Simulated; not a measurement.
# InH3+ (doublet): one geometry, many settings at scale of all distances = 0.893, part 2 of 2

Gaussian basis; the settings change from run to run. Earlier steps stand in the parts before.

## 9. MRCISD+Q(relaxed)(5,5)/def2-SVP

Contents of in.yaml:

```yaml
crystal:
  periodic: [false, false, false]
  atoms:
    - {symbol: In, position_ang: [0.000000, -0.016779, 0.000494]}
    - {symbol: H, position_ang: [0.000000, 2.083413, -0.061112]}
    - {symbol: H, position_ang: [0.000000, -0.128851, -1.485264]}
    - {symbol: H, position_ang: [0.000000, -0.043164, 1.490127]}
basis:
  gaussian: {orbitals: def2-SVP}
total_charge: 1
magnetization: {spin_polarized: false, initial_magnetization: 1}
correlation: {method: fic_mrcisd_q_relaxed, electrons: outside_noble_gas, active_space: {window: {electrons: 5, orbitals: 5}, states: [{multiplicity: 2, weights: [1, 1, 1, 1]}, {multiplicity: 4, weights: [1]}]}}
accuracy: high
```

Run with:

```console
$ dft run in.yaml --threads 1 --pin off --events-out ev --progress --plain --max-ram 2393MiB
```

Standard output:

```text
Functional definition: HF
  name "HF"
  cite "Fock, Z. Phys. 61, 126 (1930) doi:10.1007/BF01340294"
  parent pbe
  exchange = exact_x
  correlation = 0
976 factors; integrals over basis functions are off by at most 2.7e-9 eV
mean field evaluation 1: about -5184.4843 eV, gradient 8.6e0 eV
mean field evaluation 2: about -5184.4932 eV, gradient 8.6e0 eV
mean field evaluation 4: about -5185.3500 eV, gradient 5.7e-1 eV
mean field evaluation 8: about -5185.3512 eV, gradient 2.7e-4 eV
mean field -5185.35117054 eV, -190.5581407603 hartree, gradient 2.1e-8 eV, S^2 0.750000; 0 other end points of the search recorded, 0 dependent functions left out
reference -5185.35117054 eV, -190.5581407603 hartree; 12, 11 occupied and 29, 30 virtual orbitals, 976 factors
state -5185.28404727 eV, -190.5556740255 hartree
state -5180.13212990 eV, -190.3663445542 hartree
state -5179.33913122 eV, -190.3372023903 hartree
state -5179.05427769 eV, -190.3267342160 hartree
contracted CI cycle   1: correlation 0.00000000 eV, 0.0000000000 hartree, residual 9.62e0 eV
contracted CI cycle   2: correlation -1.66232772 eV, -0.0610894171 hartree, residual 2.14e0 eV
contracted CI cycle   3: correlation -1.76069947 eV, -0.0647045119 hartree, residual 6.01e-1 eV
contracted CI cycle   4: correlation -1.76766477 eV, -0.0649604821 hartree, residual 2.23e-1 eV
contracted CI cycle   5: correlation -1.76869862 eV, -0.0649984754 hartree, residual 7.68e-2 eV
contracted CI cycle   6: correlation -1.76882523 eV, -0.0650031281 hartree, residual 3.24e-2 eV
contracted CI cycle   7: correlation -1.76884717 eV, -0.0650039344 hartree, residual 1.19e-2 eV
contracted CI cycle   8: correlation -1.76885002 eV, -0.0650040394 hartree, residual 4.28e-3 eV
contracted CI cycle   9: correlation -1.76885043 eV, -0.0650040545 hartree, residual 1.58e-3 eV
contracted CI cycle  10: correlation -1.76885050 eV, -0.0650040569 hartree, residual 6.99e-4 eV
contracted CI cycle  11: correlation -1.76885051 eV, -0.0650040573 hartree, residual 2.46e-4 eV
contracted CI cycle  12: correlation -1.76885051 eV, -0.0650040573 hartree, residual 7.76e-5 eV
contracted CI cycle  13: correlation -1.76885051 eV, -0.0650040573 hartree, residual 2.86e-5 eV
contracted CI cycle  14: correlation -1.76885051 eV, -0.0650040573 hartree, residual 9.98e-6 eV
contracted CI cycle  15: correlation -1.76885051 eV, -0.0650040573 hartree, residual 4.66e-6 eV
state -5185.28404727 eV, -190.5556740255 hartree; corrected -5187.13790928 eV, -190.6238021977 hartree
contracted CI cycle   1: correlation 0.00000000 eV, 0.0000000000 hartree, residual 9.71e0 eV
contracted CI cycle   2: correlation -2.39829395 eV, -0.0881356770 hartree, residual 2.70e0 eV
contracted CI cycle   3: correlation -2.70988293 eV, -0.0995863608 hartree, residual 2.30e0 eV
contracted CI cycle   4: correlation -2.71113745 eV, -0.0996324638 hartree, residual 1.97e0 eV
contracted CI cycle   5: correlation -2.69668314 eV, -0.0991012776 hartree, residual 1.14e0 eV
contracted CI cycle   6: correlation -2.72722329 eV, -0.1002236071 hartree, residual 5.15e-1 eV
contracted CI cycle   7: correlation -2.73792592 eV, -0.1006169218 hartree, residual 2.97e-1 eV
contracted CI cycle   8: correlation -2.73747411 eV, -0.1006003179 hartree, residual 3.86e-1 eV
contracted CI cycle   9: correlation -2.73879213 eV, -0.1006487545 hartree, residual 4.33e-1 eV
contracted CI cycle  10: correlation -2.74109512 eV, -0.1007333876 hartree, residual 7.42e-2 eV
contracted CI cycle  11: correlation -2.74121789 eV, -0.1007378993 hartree, residual 4.42e-2 eV
contracted CI cycle  12: correlation -2.74126946 eV, -0.1007397947 hartree, residual 2.92e-2 eV
contracted CI cycle  13: correlation -2.74124072 eV, -0.1007387385 hartree, residual 2.43e-2 eV
contracted CI cycle  14: correlation -2.74125337 eV, -0.1007392034 hartree, residual 8.78e-3 eV
contracted CI cycle  15: correlation -2.74125578 eV, -0.1007392918 hartree, residual 5.10e-3 eV
contracted CI cycle  16: correlation -2.74125524 eV, -0.1007392718 hartree, residual 2.09e-2 eV
contracted CI cycle  17: correlation -2.74125570 eV, -0.1007392888 hartree, residual 3.51e-3 eV
contracted CI cycle  18: correlation -2.74125598 eV, -0.1007392991 hartree, residual 1.38e-3 eV
contracted CI cycle  19: correlation -2.74125603 eV, -0.1007393011 hartree, residual 7.81e-4 eV
contracted CI cycle  20: correlation -2.74125600 eV, -0.1007392999 hartree, residual 2.34e-3 eV
contracted CI cycle  21: correlation -2.74125604 eV, -0.1007393015 hartree, residual 7.85e-4 eV
contracted CI cycle  22: correlation -2.74125605 eV, -0.1007393018 hartree, residual 2.56e-4 eV
contracted CI cycle  23: correlation -2.74125605 eV, -0.1007393019 hartree, residual 1.95e-4 eV
contracted CI cycle  24: correlation -2.74125605 eV, -0.1007393019 hartree, residual 1.17e-4 eV
contracted CI cycle  25: correlation -2.74125605 eV, -0.1007393019 hartree, residual 1.04e-4 eV
contracted CI cycle  26: correlation -2.74125605 eV, -0.1007393019 hartree, residual 5.36e-5 eV
contracted CI cycle  27: correlation -2.74125605 eV, -0.1007393019 hartree, residual 2.55e-5 eV
contracted CI cycle  28: correlation -2.74125605 eV, -0.1007393019 hartree, residual 5.79e-5 eV
contracted CI cycle  29: correlation -2.74125605 eV, -0.1007393019 hartree, residual 6.02e-5 eV
contracted CI cycle  30: correlation -2.74125605 eV, -0.1007393019 hartree, residual 6.53e-6 eV
contracted CI cycle  31: correlation -2.74125605 eV, -0.1007393019 hartree, residual 3.39e-6 eV
contracted CI cycle  32: correlation -2.74125605 eV, -0.1007393019 hartree, residual 2.18e-6 eV
contracted CI cycle  33: correlation -2.74125605 eV, -0.1007393019 hartree, residual 2.08e-6 eV
contracted CI cycle  34: correlation -2.74125605 eV, -0.1007393019 hartree, residual 7.70e-7 eV
contracted CI cycle  35: correlation -2.74125605 eV, -0.1007393019 hartree, residual 4.63e-7 eV
contracted CI cycle  36: correlation -2.74125605 eV, -0.1007393019 hartree, residual 4.83e-7 eV
contracted CI cycle  37: correlation -2.74125605 eV, -0.1007393019 hartree, residual 3.23e-7 eV
state -5180.13212990 eV, -190.3663445542 hartree; corrected -5183.43805047 eV, -190.4878348942 hartree
contracted CI cycle   1: correlation 0.00000000 eV, 0.0000000000 hartree, residual 6.30e0 eV
contracted CI cycle   2: correlation -0.89775142 eV, -0.0329917563 hartree, residual 1.40e0 eV
contracted CI cycle   3: correlation -0.93950289 eV, -0.0345260944 hartree, residual 4.40e-1 eV
contracted CI cycle   4: correlation -0.94440958 eV, -0.0347064119 hartree, residual 1.73e-1 eV
contracted CI cycle   5: correlation -0.94585718 eV, -0.0347596102 hartree, residual 1.62e-1 eV
contracted CI cycle   6: correlation -0.94768659 eV, -0.0348268397 hartree, residual 2.22e-1 eV
contracted CI cycle   7: correlation -0.95187310 eV, -0.0349806913 hartree, residual 3.48e-1 eV
contracted CI cycle   8: correlation -0.95762074 eV, -0.0351919130 hartree, residual 2.72e-1 eV
contracted CI cycle   9: correlation -0.95960751 eV, -0.0352649256 hartree, residual 1.27e-1 eV
contracted CI cycle  10: correlation -0.95998020 eV, -0.0352786217 hartree, residual 4.76e-2 eV
contracted CI cycle  11: correlation -0.96004072 eV, -0.0352808457 hartree, residual 2.28e-2 eV
contracted CI cycle  12: correlation -0.96006031 eV, -0.0352815656 hartree, residual 1.72e-2 eV
contracted CI cycle  13: correlation -0.96007305 eV, -0.0352820338 hartree, residual 1.77e-2 eV
contracted CI cycle  14: correlation -0.96009639 eV, -0.0352828916 hartree, residual 2.19e-2 eV
contracted CI cycle  15: correlation -0.96012145 eV, -0.0352838125 hartree, residual 2.17e-2 eV
contracted CI cycle  16: correlation -0.96013675 eV, -0.0352843748 hartree, residual 1.19e-2 eV
contracted CI cycle  17: correlation -0.96014087 eV, -0.0352845263 hartree, residual 5.72e-3 eV
contracted CI cycle  18: correlation -0.96014172 eV, -0.0352845572 hartree, residual 2.69e-3 eV
contracted CI cycle  19: correlation -0.96014193 eV, -0.0352845650 hartree, residual 1.67e-3 eV
contracted CI cycle  20: correlation -0.96014200 eV, -0.0352845678 hartree, residual 9.12e-4 eV
contracted CI cycle  21: correlation -0.96014202 eV, -0.0352845686 hartree, residual 3.85e-4 eV
contracted CI cycle  22: correlation -0.96014203 eV, -0.0352845687 hartree, residual 1.61e-4 eV
contracted CI cycle  23: correlation -0.96014203 eV, -0.0352845687 hartree, residual 8.17e-5 eV
contracted CI cycle  24: correlation -0.96014203 eV, -0.0352845687 hartree, residual 8.31e-5 eV
contracted CI cycle  25: correlation -0.96014203 eV, -0.0352845687 hartree, residual 1.33e-4 eV
contracted CI cycle  26: correlation -0.96014203 eV, -0.0352845688 hartree, residual 1.32e-4 eV
contracted CI cycle  27: correlation -0.96014203 eV, -0.0352845688 hartree, residual 6.65e-5 eV
contracted CI cycle  28: correlation -0.96014203 eV, -0.0352845688 hartree, residual 2.23e-5 eV
contracted CI cycle  29: correlation -0.96014203 eV, -0.0352845688 hartree, residual 8.12e-6 eV
contracted CI cycle  30: correlation -0.96014203 eV, -0.0352845688 hartree, residual 2.87e-6 eV
contracted CI cycle  31: correlation -0.96014203 eV, -0.0352845688 hartree, residual 1.41e-6 eV
state -5179.33913122 eV, -190.3372023903 hartree; corrected -5180.33092120 eV, -190.3736499996 hartree
contracted CI cycle   1: correlation 0.00000000 eV, 0.0000000000 hartree, residual 6.69e0 eV
contracted CI cycle   2: correlation -1.04856663 eV, -0.0385341131 hartree, residual 1.69e0 eV
contracted CI cycle   3: correlation -1.11265066 eV, -0.0408891575 hartree, residual 6.76e-1 eV
contracted CI cycle   4: correlation -1.12412116 eV, -0.0413106907 hartree, residual 3.43e-1 eV
contracted CI cycle   5: correlation -1.12766226 eV, -0.0414408238 hartree, residual 1.97e-1 eV
contracted CI cycle   6: correlation -1.13020783 eV, -0.0415343718 hartree, residual 2.30e-1 eV
contracted CI cycle   7: correlation -1.13666443 eV, -0.0417716472 hartree, residual 4.44e-1 eV
contracted CI cycle   8: correlation -1.15382428 eV, -0.0424022602 hartree, residual 5.93e-1 eV
contracted CI cycle   9: correlation -1.16769766 eV, -0.0429120976 hartree, residual 3.62e-1 eV
contracted CI cycle  10: correlation -1.17181987 eV, -0.0430635860 hartree, residual 1.83e-1 eV
contracted CI cycle  11: correlation -1.17282465 eV, -0.0431005108 hartree, residual 8.64e-2 eV
contracted CI cycle  12: correlation -1.17303834 eV, -0.0431083638 hartree, residual 4.92e-2 eV
contracted CI cycle  13: correlation -1.17309763 eV, -0.0431105426 hartree, residual 2.56e-2 eV
contracted CI cycle  14: correlation -1.17311631 eV, -0.0431112294 hartree, residual 1.55e-2 eV
contracted CI cycle  15: correlation -1.17312578 eV, -0.0431115771 hartree, residual 1.13e-2 eV
contracted CI cycle  16: correlation -1.17313254 eV, -0.0431118258 hartree, residual 1.31e-2 eV
contracted CI cycle  17: correlation -1.17314297 eV, -0.0431122089 hartree, residual 1.41e-2 eV
contracted CI cycle  18: correlation -1.17315235 eV, -0.0431125537 hartree, residual 1.14e-2 eV
contracted CI cycle  19: correlation -1.17315608 eV, -0.0431126907 hartree, residual 5.55e-3 eV
contracted CI cycle  20: correlation -1.17315681 eV, -0.0431127176 hartree, residual 2.54e-3 eV
contracted CI cycle  21: correlation -1.17315697 eV, -0.0431127235 hartree, residual 1.25e-3 eV
contracted CI cycle  22: correlation -1.17315702 eV, -0.0431127252 hartree, residual 6.29e-4 eV
contracted CI cycle  23: correlation -1.17315703 eV, -0.0431127258 hartree, residual 5.49e-4 eV
contracted CI cycle  24: correlation -1.17315706 eV, -0.0431127268 hartree, residual 8.19e-4 eV
contracted CI cycle  25: correlation -1.17315711 eV, -0.0431127285 hartree, residual 9.17e-4 eV
contracted CI cycle  26: correlation -1.17315715 eV, -0.0431127300 hartree, residual 7.93e-4 eV
contracted CI cycle  27: correlation -1.17315717 eV, -0.0431127307 hartree, residual 4.45e-4 eV
contracted CI cycle  28: correlation -1.17315717 eV, -0.0431127309 hartree, residual 2.61e-4 eV
contracted CI cycle  29: correlation -1.17315717 eV, -0.0431127310 hartree, residual 1.63e-4 eV
contracted CI cycle  30: correlation -1.17315718 eV, -0.0431127310 hartree, residual 1.82e-4 eV
contracted CI cycle  31: correlation -1.17315718 eV, -0.0431127311 hartree, residual 2.18e-4 eV
contracted CI cycle  32: correlation -1.17315718 eV, -0.0431127312 hartree, residual 2.16e-4 eV
contracted CI cycle  33: correlation -1.17315718 eV, -0.0431127312 hartree, residual 1.19e-4 eV
contracted CI cycle  34: correlation -1.17315718 eV, -0.0431127313 hartree, residual 6.67e-5 eV
contracted CI cycle  35: correlation -1.17315718 eV, -0.0431127313 hartree, residual 3.70e-5 eV
contracted CI cycle  36: correlation -1.17315718 eV, -0.0431127313 hartree, residual 2.05e-5 eV
contracted CI cycle  37: correlation -1.17315718 eV, -0.0431127313 hartree, residual 9.83e-6 eV
contracted CI cycle  38: correlation -1.17315718 eV, -0.0431127313 hartree, residual 5.06e-6 eV
state -5179.05427769 eV, -190.3267342160 hartree; corrected -5180.27285178 eV, -190.3715159880 hartree
state -5179.51284645 eV, -190.3435863073 hartree
contracted CI cycle   1: correlation 0.00000000 eV, 0.0000000000 hartree, residual 6.65e0 eV
contracted CI cycle   2: correlation -1.04109877 eV, -0.0382596740 hartree, residual 1.58e0 eV
contracted CI cycle   3: correlation -1.09533682 eV, -0.0402528858 hartree, residual 5.92e-1 eV
contracted CI cycle   4: correlation -1.10400083 eV, -0.0405712823 hartree, residual 2.02e-1 eV
contracted CI cycle   5: correlation -1.10497020 eV, -0.0406069060 hartree, residual 6.81e-2 eV
contracted CI cycle   6: correlation -1.10508052 eV, -0.0406109601 hartree, residual 2.10e-2 eV
contracted CI cycle   7: correlation -1.10509078 eV, -0.0406113370 hartree, residual 8.50e-3 eV
contracted CI cycle   8: correlation -1.10509322 eV, -0.0406114269 hartree, residual 4.63e-3 eV
contracted CI cycle   9: correlation -1.10509390 eV, -0.0406114516 hartree, residual 2.44e-3 eV
contracted CI cycle  10: correlation -1.10509410 eV, -0.0406114593 hartree, residual 1.45e-3 eV
contracted CI cycle  11: correlation -1.10509416 eV, -0.0406114614 hartree, residual 5.41e-4 eV
contracted CI cycle  12: correlation -1.10509417 eV, -0.0406114617 hartree, residual 1.81e-4 eV
contracted CI cycle  13: correlation -1.10509417 eV, -0.0406114617 hartree, residual 6.19e-5 eV
contracted CI cycle  14: correlation -1.10509417 eV, -0.0406114617 hartree, residual 2.31e-5 eV
contracted CI cycle  15: correlation -1.10509417 eV, -0.0406114617 hartree, residual 8.30e-6 eV
state -5179.51284645 eV, -190.3435863073 hartree; corrected -5180.66038701 eV, -190.3857576447 hartree
Total energy: -5182.36802395 eV, -190.4485121449 hartree
```

Run time: 19 s. Hardware: 1 thread of Intel Xeon at 2.50GHz, shared host.

From the report: 48 determinants; active occupations (of the averaged states) 1.95, 1.20, 1.17, 0.60, 0.07.

## 10. NEVPT2(3,6)/def2-SVP

Edit in.yaml of step 9 so:

```diff
@@ -11,3 +11,2 @@
 magnetization: {spin_polarized: false, initial_magnetization: 1}
-correlation: {method: fic_mrcisd_q_relaxed, electrons: outside_noble_gas, active_space: {window: {electrons: 5, orbitals: 5}, states: [{multiplicity: 2, weights: [1, 1, 1, 1]}, {multiplicity: 4, weights: [1]}]}}
-accuracy: high
+correlation: {method: sc_nevpt2, electrons: valence, active_space: {window: {electrons: 3, orbitals: 6}, states: [{multiplicity: 2, weights: [1, 1, 1, 1]}]}}
```

Launched as before.

Standard output, cut to the lines that bear on the results:

```text
Functional definition: HF
  name "HF"
  cite "Fock, Z. Phys. 61, 126 (1930) doi:10.1007/BF01340294"
  parent pbe
[...]
874 factors; integrals over basis functions are off by at most 1.7e-7 eV
[...]
mean field -5185.35117051 eV, -190.5581407592 hartree, gradient 7.3e-6 eV, S^2 0.750000; 0 other end points of the search recorded, 0 dependent functions left out
reference -5185.35117051 eV, -190.5581407592 hartree; 12, 11 occupied and 29, 30 virtual orbitals, 874 factors
state -5185.77458947 eV, -190.5737011187 hartree
state -5180.95413989 eV, -190.3965528641 hartree
state -5178.85995501 eV, -190.3195929892 hartree
state -5178.16884532 eV, -190.2941951766 hartree
state -5185.77458947 eV, -190.5737011187 hartree; corrected -5187.60368362 eV, -190.6409190889 hartree
state -5180.95413989 eV, -190.3965528641 hartree; corrected -5182.96825598 eV, -190.4705702654 hartree
state -5178.85995501 eV, -190.3195929892 hartree; corrected -5180.75206923 eV, -190.3891269045 hartree
state -5178.16884532 eV, -190.2941951766 hartree; corrected -5180.17456599 eV, -190.3679040517 hartree
Total energy: -5182.87464371 eV, -190.4671300776 hartree
```

It took 19 s on 1 thread of Intel Xeon at 2.50GHz, shared host.

From the report: 44 determinants; active occupations (of the averaged states) 1.34, 1.09, 0.50, 0.05, 0.02, 0.00.

## 11. All runs side by side

Where basis and cores are those of an earlier FCI/def2-SVP run (-5187.0868 eV), and the state is the same kind, the miss against it is given.

| level | correlated | functions | energy (eV) | from FCI (meV) | time |
| --- | --- | --- | --- | --- | --- |
| MP2 on UHF/def2-SVPD | outside noble gas | 56 | -5186.7202 |  | 2.1 s |
| BCCD(T) on UHF/def2-SVP | outside noble gas | 41 | -5187.0841 | 2.7 | 5.5 s |
| MRCISD+Q(relaxed)(3,5)/def2-SVP (excited root 2 of an average) | outside noble gas | 41 | -5180.2784 |  | 11 s |
| CCSD(T) on ROHF/def2-SVP | outside noble gas | 41 | -5187.0808 | 6.0 | 9 s |
| HF/def2-SVP |  | 41 | -5185.3736 | 1713.2 | 1 s |
| CCSD/def2-SVP (on PBE orbitals) | valence | 41 | -5187.9875 |  | 4.8 s |
| BCCD(T) on UHF/def2-SVP | outside noble gas | 41 | -5187.0840 | 2.8 | 2.8 s |
| MRCISD+Q(relaxed)(5,5)/def2-SVP (mean of several states) | outside noble gas | 41 | -5182.3680 |  | 19 s |
| NEVPT2(3,6)/def2-SVP (mean of several states) | valence | 41 | -5182.8746 |  | 19 s |

## 12. Outcome

What follows sums up all 2 parts.

| quantity | value |
| --- | --- |
| runs | 9 |
| quickest | HF/def2-SVP, 1 s |
| slowest | MRCISD+Q(relaxed)(5,5)/def2-SVP (mean of several states), 19 s |

What this shows: Total energies in different bases, with other cores or another treatment of relativity can't be set against each other. MRCISD+Q(relaxed)(5,5)/def2-SVP (mean of several states) took 19 times as long as HF/def2-SVP; the jobs differ in more than the method. Among the correlated runs with a miss given, it spans +3 to +6 meV. Hartree-Fock, CASSCF and CASCI lack dynamic correlation by design.
